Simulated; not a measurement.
# NbTe2: lattice vibrations and screening, part 3 of 3

The task, for NbTe2: relax to small forces and stress, compute the phonons at Γ and, if it has a gap, its response to an electric field and read the electric field gradients at the nuclei.

DFT PBEsol, scalar-relativistic, plane waves, PAW.

### 4 Field gradients

File input.yaml:

```yaml
crystal:
  lattice:
    - [7.2803335456, -1.7999370999, 0.0158293094]
    - [7.2803335456, 1.7999370999, 0.0158293094]
    - [-3.2119896521, 0.0, 8.7081685058]
  atoms:
    - { symbol: Nb, position: [0.3631782344, 0.3631782344, 0.7120069905] }
    - { symbol: Nb, position: [0.6368217656, 0.6368217656, 0.2879930095] }
    - { symbol: Nb, position: [0.0, 0.0, 0.0] }
    - { symbol: Te, position: [0.7034225802, 0.7034225802, 0.6188625402] }
    - { symbol: Te, position: [0.2965774198, 0.2965774198, 0.3811374598] }
    - { symbol: Te, position: [0.0009535686, 0.0009535686, 0.309153415] }
    - { symbol: Te, position: [0.9990464314, 0.9990464314, 0.690846585] }
    - { symbol: Te, position: [0.3494519144, 0.3494519144, 0.9912714617] }
    - { symbol: Te, position: [0.6505480856, 0.6505480856, 0.0087285383] }
basis:
  ecutwfc: 420
kpoints:
  mp_grid: { grid: [10, 10, 4] }
hamiltonian:
  xc: pbesol
scf:
  occupations: { method: fermi_dirac, width: 0.15 }
output:
  forces: true
  stress: true
  eigenvalues: true
  efg: {}
checkpoint:
  read: start.run
  write: ck
  compress: false
  write_wavefunctions: false
  write_every: 100000
```

Run with:

```console
$ dft run input.yaml --threads 8 --pin off --max-ram 22528MiB --backend cpu --events-out ev --progress --plain --runs-dir out
```

Standard output:

```text
Warning: RAYON_NUM_THREADS=8 ignored (pool sized by the plan → 8); use --threads N
basis.fft_grid_basis auto: the FFT boxes are laid along the combinations [[1, -1, 0], [0, 1, 0], [0, 0, 1]] of the cell's own vectors, 3.600, 7.500 and 9.282 Å long. The dense box has 25×54×64 points. Along the cell's own vectors, as sized, it would have 54×54×64, 2.16 times as many. Of the 4 symmetry operations that the crystal satisfies within crystal.symmetry.tolerance (time reversal apart; of a slab, those that keep its plane) the dense box along the cell's own vectors carries 4, and the one as laid loses 2 of those. basis.fft_grid_basis: typed keeps the cell's own vectors: state it where this run's energies or levels are differenced outside the engine with another run's, or held beside a run that keeps those vectors.
band count auto-derived: 83 (N_el = 135.0; filled up to band 68; 81 by the electrons, moments and atoms)
Nb, Te: output.efg is read without spin–orbit coupling, which moves field gradients at and beside such atoms by some per cent and up to a factor of two; PAW files take it under magnetization.noncollinear and magnetization.spin_orbit
Engine: dft, aarch64-unknown-linux-gnu
Pseudopotentials: kind: paw
Pseudopotential: Nb, paw, valence charge 13, recommended cutoff 420 eV (normal), Nb.paw
Pseudopotential: Te, paw, valence charge 16, recommended cutoff 420 eV (normal), Te.paw
Functional definition: PBEsol
  exchange = pbesol_x
  correlation = pbesol_c
Crystal: 9 atoms, lattice volume = 228.409 Å³
Basis set: ecut = 420 eV, 4463 PW (Γ), FFT grids on a1−a2, a2, a3, exchange–correlation on 50×108×128 points (8 copies of the dense FFT grid, shifted against one another)
Bands: 83, of which v1, the nominal top of the filled ones, is band 68 counted from 1 (67 counted from 0)
Symmetry: 4 space group operations
Space group: C2/m (ITA 12), of the structure as read, at distance tolerance 6.1e-5 Å
k-points: 117 of 400
Non-local potential: Nb, projectors of the file, l = 0: 3, l = 1: 2, l = 2: 2, l = 3: 1
Non-local potential: Te, projectors of the file, l = 0: 2, l = 1: 2, l = 2: 2, l = 3: 2
PAW form: soft (Blöchl's): semilocal exchange-correlation on the pseudo side does not see the compensation charge
PAW frozen core: Nb, regenerated for the run's functional, and the local potential with it (the file was generated under x = pbe(κ = 0.804, μ = 0.2195149727645171), c = pbe(β = 0.06672455060314922))
PAW frozen core: Te, regenerated for the run's functional, and the local potential with it (the file was generated under x = pbe(κ = 0.804, μ = 0.2195149727645171), c = pbe(β = 0.06672455060314922))
PAW one-centre angular grid: Nb, 590 points (default); XC on 64 Gauss nodes
PAW one-centre angular grid: Te, 590 points (default); XC on 64 Gauss nodes
Initial density: read from a saved state, or passed on in memory by an earlier SCF of this step, an earlier step, the calling program or the single point that the run made first
Initial wavefunctions: pseudopotential atomic-orbital guess
Functional: x = pbesol(κ = 0.804, μ = 0.12345679012345678), c = pbesol(β = 0.046)
iter 1 solved again at ethr=1.37e-7 eV; its pass at ethr=3.10e-3 eV (dr2=1.85e-4 eV) is discarded
SCF iter   1: F=—  HF=-54899.956230 eV  |F-HF|=—  |Δ(HF+E_count)|=         —  Δρ=6.60e-7  dr2=1.54e-9  ethr=1.37e-7  ⟨swp⟩=3.8  Hψ=63605  notcnv=0
eigensolver tolerance schedule: the retry pair's looser diagonalisation over-reported the residual by 120074.65 of it (diagonalisation noise at an unbounded share of the residual, at the tolerance the schedule requests for it); recorded, not acted on — ethr = c·dr2/N_el stays at c = 1.0e-1
preconditioner: auto → Kerker (q_TF=auto, 2.499 Å⁻¹)  [metal: Δε(μ)=0.006 eV  Ē_g=7.427 eV  σ=0.150 eV  W_gap=0.01  n_scr=64 (ndim 8)  ℏωp=17.5 eV  f_vac=0.007  D(μ)=3.72/eV (n_scr^D=12)]
SCF iter   2: F=—  HF=-54899.956301 eV  |F-HF|=—  |Δ(HF+E_count)|=   7.13e-5  Δρ=2.96e-7  dr2=2.01e-10  ethr=1.14e-12  ⟨swp⟩=4.1  Hψ=29060  notcnv=0
iter 3 did not close the SCF: its close was put off for the readings that it lacked (scf_convergence_deferred on its scf_iter line)
SCF iter   3: F=-54899.956301 eV  HF=-54899.956301 eV  |F-HF|=1.16e-10  |Δ(HF+E_count)|=  3.64e-11  Δρ=2.00e-7  dr2=1.08e-10  ethr=1.00e-12  ⟨swp⟩=1.0  Hψ=9711  notcnv=0
iter 4 did not close the SCF: its close was put off for the readings that it lacked (scf_convergence_deferred on its scf_iter line)
SCF iter   4: F=-54899.956301 eV  HF=-54899.956301 eV  |F-HF|=2.91e-11  |Δ(HF+E_count)|=  2.91e-11  Δρ=1.20e-7  dr2=4.75e-11  ethr=1.00e-12  ⟨swp⟩=1.0  Hψ=9711  notcnv=0
iter 5 did not close the SCF: its close was put off for the readings that it lacked (scf_convergence_deferred on its scf_iter line)
SCF iter   5: F=-54899.956301 eV  HF=-54899.956301 eV  |F-HF|=1.46e-11  |Δ(HF+E_count)|=    0.00e0  Δρ=8.46e-8  dr2=2.50e-11  ethr=1.00e-12  ⟨swp⟩=1.0  Hψ=9711  notcnv=0
iter 6 did not close the SCF: its close was put off for the readings that it lacked (scf_convergence_deferred on its scf_iter line)
SCF iter   6: F=-54899.956301 eV  HF=-54899.956301 eV  |F-HF|=2.18e-11  |Δ(HF+E_count)|=    0.00e0  Δρ=6.51e-8  dr2=1.49e-11  ethr=1.00e-12  ⟨swp⟩=1.0  Hψ=9711  notcnv=0
SCF iter   7: F=-54899.956301 eV  HF=-54899.956301 eV  |F-HF|=0.00e0  |Δ(HF+E_count)|=    0.00e0  Δρ=4.37e-8  dr2=6.80e-12  ethr=1.00e-12  ⟨swp⟩=2.4  Hψ=24263  notcnv=0
SCF 1 converged in 7 iterations: F = -54899.956301 eV  dr2 = 6.80e-12
SCF converged after 7 iterations
Free energy (F): -54899.956301 eV
Harris-Foulkes:  -54899.956301 eV  (|F-HF|=0.00e0)
Internal energy: -54899.672767 eV  (E = F + TS)
E sigma→0 (E₀):  -54899.814534 eV
Entropy (-TS):   -0.283534 eV (-31.504 meV/atom)
Fermi energy:    12.359669 eV
--- Per-component energies (eV) ---
  E_band       = -1662.619286
  E_kinetic    = 2272.857296
  E_local      = -9533.495764  (includes V_loc(G=0)·N_el)
  E_nonlocal   = -1480.516187
  E_hartree    = 5477.689489
  E_xc         = -1266.481159
  E_vxc        = -1266.445500  (∫ρ·V_xc dr)
  E_paw        = -36563.718183  (= ΣΔE_a)
  E_vpaw       = -2610.396942  (= ΣTr[D̂ρ^β])
  E_aug_tail   = -0.001107  (compensation charges beyond the density's cutoff)
  E_ewald      = -13808.822171
  E_core_change = 2.815018  (= ΣΔE_core)
  E_smearing   = -0.283534  (= −TS)
  E_closure    = -0.000000  (closes the sum)
  Σ components = -54899.956301   (vs F -54899.956301, Δ=0.00e0)
--- Forces (eV/Å), atoms counted from 1 ---
  atom   1  Nb    -0.00005023     0.00000000    -0.00012295
  atom   2  Nb     0.00005023     0.00000000     0.00012295
  atom   3  Nb     0.00000000     0.00000000     0.00000000
  atom   4  Te     0.00025202     0.00000000     0.00009965
  atom   5  Te    -0.00025202     0.00000000    -0.00009965
  atom   6  Te    -0.00000247     0.00000000     0.00021163
  atom   7  Te     0.00000247     0.00000000    -0.00021163
  atom   8  Te    -0.00021751     0.00000000     0.00001943
  atom   9  Te     0.00021751     0.00000000    -0.00001943
  max |Σ_I F_I| component: 5.42e-20 eV/Å
--- Stress (GPa, compression-positive) ---
       -0.000696       0.000000      -0.000697
        0.000000       0.002252       0.000000
       -0.000697       0.000000       0.000088
  P = ⅓ Tr σ = 0.0005 GPa (0.005 kbar)
--- PAW observables at the nuclei: V_zz in 10²¹ V/m², potentials from the cell's mean, atoms counted from 1 ---
  atom   1  Nb V_zz =    -4.913026   η = 0.9587   by run symmetry: allowed
            electrostatic potential = -6138.840403 V   contact ρ = none
  atom   2  Nb V_zz =    -4.913026   η = 0.9587   by run symmetry: allowed
            electrostatic potential = -6138.840403 V   contact ρ = none
  atom   3  Nb V_zz =    +4.392654   η = 0.9181   by run symmetry: allowed
            electrostatic potential = -6138.764068 V   contact ρ = none
  atom   4  Te V_zz =   -10.849608   η = 0.9519   by run symmetry: allowed
            electrostatic potential = -8651.532524 V   contact ρ = none
  atom   5  Te V_zz =   -10.849608   η = 0.9519   by run symmetry: allowed
            electrostatic potential = -8651.532524 V   contact ρ = none
  atom   6  Te V_zz =   +14.100835   η = 0.8254   by run symmetry: allowed
            electrostatic potential = -8651.530290 V   contact ρ = none
  atom   7  Te V_zz =   +14.100835   η = 0.8254   by run symmetry: allowed
            electrostatic potential = -8651.530290 V   contact ρ = none
  atom   8  Te V_zz =   -19.832373   η = 0.1375   by run symmetry: allowed
            electrostatic potential = -8651.494250 V   contact ρ = none
  atom   9  Te V_zz =   -19.832373   η = 0.1375   by run symmetry: allowed
            electrostatic potential = -8651.494250 V   contact ρ = none
--- Band table (eV; the first three rows and the last of 117) ---
  k-point 0: bands = ["-42.5928", "-42.5780", "-42.5619", "-24.4264", "-24.4186", "-24.4172", "-24.4145", "-24.3701", "-24.3697", "-24.3659", "-24.3617", "-24.3583", "-24.3580", "-24.3527", "-24.3519", "-24.3439", "-24.3425", "-24.3272", "-24.3251", "-24.3205", "-24.3199", "-24.3084", "-24.3052", "-24.3047", "-24.2982", "-24.2975", "-24.2959", "-24.2808", "-24.2776", "-24.2634", "-24.2591", "-24.2540", "-24.2475", "-18.8369", "-18.7430", "-18.7394", "-18.7380", "-18.6928", "-18.6761", "-18.6530", "-18.6520", "-18.5215", "-0.6538", "0.4823", "0.7045", "1.1337", "1.2577", "1.6721", "6.4152", "7.4215", "7.4915", "7.7174", "8.2452", "8.7687", "9.7845", "10.0097", "10.3305", "10.4406", "10.6961", "11.0653", "11.1599", "11.1813", "11.6779", "11.7092", "11.8507", "12.0305", "12.2167", "12.6254", "13.0529", "13.1795", "13.2585", "14.1511", "14.2646", "14.4671", "14.9744", "14.9906", "15.2605", "15.4354", "15.7102", "15.9060", "16.1905", "16.6678", "17.2535"]
  k-point 1: bands = ["-42.5928", "-42.5781", "-42.5618", "-24.4264", "-24.4186", "-24.4172", "-24.4145", "-24.3721", "-24.3682", "-24.3651", "-24.3621", "-24.3583", "-24.3579", "-24.3526", "-24.3520", "-24.3439", "-24.3426", "-24.3278", "-24.3244", "-24.3206", "-24.3199", "-24.3084", "-24.3052", "-24.3047", "-24.2982", "-24.2975", "-24.2959", "-24.2808", "-24.2776", "-24.2633", "-24.2591", "-24.2540", "-24.2475", "-18.8410", "-18.7434", "-18.7412", "-18.7303", "-18.6920", "-18.6754", "-18.6535", "-18.6518", "-18.5241", "-0.5524", "0.1521", "0.8292", "1.1009", "1.4200", "1.6708", "6.5859", "7.0096", "7.3751", "7.7076", "8.6558", "9.0161", "9.5755", "9.9610", "10.3630", "10.4974", "10.6340", "10.9987", "11.0872", "11.3450", "11.6133", "11.6594", "11.7226", "12.1606", "12.2253", "12.4952", "12.9001", "13.2940", "13.3216", "14.0371", "14.1726", "14.4417", "14.9787", "15.0024", "15.3640", "15.5753", "15.6820", "15.9089", "16.1999", "16.6327", "17.2389"]
  k-point 2: bands = ["-42.5927", "-42.5782", "-42.5618", "-24.4264", "-24.4186", "-24.4172", "-24.4145", "-24.3731", "-24.3679", "-24.3638", "-24.3629", "-24.3584", "-24.3578", "-24.3525", "-24.3520", "-24.3438", "-24.3426", "-24.3282", "-24.3239", "-24.3206", "-24.3199", "-24.3083", "-24.3052", "-24.3046", "-24.2982", "-24.2976", "-24.2959", "-24.2808", "-24.2776", "-24.2633", "-24.2591", "-24.2540", "-24.2475", "-18.8449", "-18.7437", "-18.7413", "-18.7249", "-18.6911", "-18.6743", "-18.6539", "-18.6516", "-18.5268", "-0.2995", "-0.2245", "0.8236", "1.1558", "1.5156", "1.6733", "6.7734", "6.8928", "7.2693", "7.4589", "8.8333", "9.1381", "9.9211", "10.1384", "10.3527", "10.4177", "10.5186", "10.7089", "11.0716", "11.2678", "11.4768", "11.5974", "11.6670", "12.2573", "12.3395", "12.4562", "12.7992", "13.2926", "13.3835", "13.9881", "14.0396", "14.7922", "14.8157", "14.9585", "15.2367", "15.4674", "15.9147", "15.9884", "16.4321", "16.6263", "17.3496"]
  k-point 116: bands = ["-42.5928", "-42.5780", "-42.5619", "-24.4296", "-24.4176", "-24.4155", "-24.4141", "-24.3734", "-24.3664", "-24.3652", "-24.3639", "-24.3586", "-24.3575", "-24.3526", "-24.3507", "-24.3438", "-24.3426", "-24.3283", "-24.3238", "-24.3215", "-24.3208", "-24.3084", "-24.3047", "-24.3042", "-24.2981", "-24.2974", "-24.2950", "-24.2808", "-24.2777", "-24.2633", "-24.2590", "-24.2541", "-24.2475", "-18.8369", "-18.7431", "-18.7395", "-18.7380", "-18.6928", "-18.6760", "-18.6530", "-18.6520", "-18.5215", "-0.0457", "0.0507", "0.5435", "0.7304", "1.4489", "1.5441", "7.3702", "8.0306", "8.2266", "8.3450", "8.5242", "8.6890", "8.8203", "9.2182", "9.6948", "10.2019", "10.4153", "10.6068", "10.6592", "10.8855", "11.5252", "11.5455", "11.7329", "11.7894", "12.6128", "12.6215", "12.7479", "13.0003", "13.0823", "13.7344", "13.8786", "14.4248", "14.8725", "15.1774", "16.0215", "16.3489", "16.3718", "16.3944", "17.3942", "17.4100", "18.1115"]
```

It took 13 s on 8 threads of Arm Neoverse V2, shared host; peak memory 2 GiB.

Field gradients at the distinct sites:

```
atom  V_zz (10²¹ V/m²)     η
 Nb1             -4.91  0.96
 Nb3              4.39  0.92
 Te4            -10.85  0.95
 Te6             14.10  0.83
 Te8            -19.83  0.14
```

### 5 Results

The summary covers parts 1 to 3.

| quantity | value |
| --- | --- |
| optical modes at Γ | 57 to 268 cm⁻¹ |
| largest V_zz, in size | 19.83 ×10²¹ V/m² at Te |

**Reading.** No zone-centre mode is imaginary. That tests stability at Γ alone. Te8 feels the strongest gradient, -19.83 ×10²¹ V/m². η reaches 0.96, at a site without such an axis as would force it to zero. Spin-orbit coupling is left out, which matters for gradients at heavy nuclei. Spin-orbit coupling is left out for Te. For a metal these values are sensitive to the k mesh.

The cell is layered and no dispersion term is used, so the spacing and stiffness across the layers are uncertain.
